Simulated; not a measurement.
# HfB (Fm-3m): equation of state

How stiff is HfB in PBE, and what volume does it want? The cell is scaled to several volumes.

Everything below comes from runs of the program. Logs are shortened: lines on timing, memory, paths and dates and some standing lists are left out, and cuts for length are marked.

### Step 1. The structure

The structure is cubic, space group Fm-3m (No. 225). The conventional cell has a = 4.620 Å, b = 4.620 Å, c = 4.620 Å, α = 90.00°, β = 90.00°, γ = 90.00°. Hf (site symmetry m-3m) is surrounded by 6 B at 2.31 Å. B (site symmetry m-3m) is surrounded by 6 Hf at 2.31 Å.

### Step 2. Equation of state, PBE

Potentials or basis: all-electron LAPW, scalar-relativistic.

This step only gathers the single runs of the series.

What came out:

```yaml
Equilibrium_volume: "14.13 Å³/atom (rough: see the caveat)"
Bulk_modulus: 167 GPa (rough)
```

Energy against volume, from the lowest point:
```
volume (Å³/atom)  energy (meV/atom)
          11.587             280.01
          11.833             210.87
          12.080             151.80
          12.326             101.92
          12.573              60.45
          12.819              26.69
          13.066               0.00
```

Caveat: the minimum lies near or beyond the end of the volumes run. Spin-orbit coupling is left out, which matters for the levels of Hf.

Cost: a run of the PBE equation of state behind this (2 atoms in its input) took 2.3 min of wall time on one thread of Arm Neoverse N1. The host was shared, and the program was a development build.
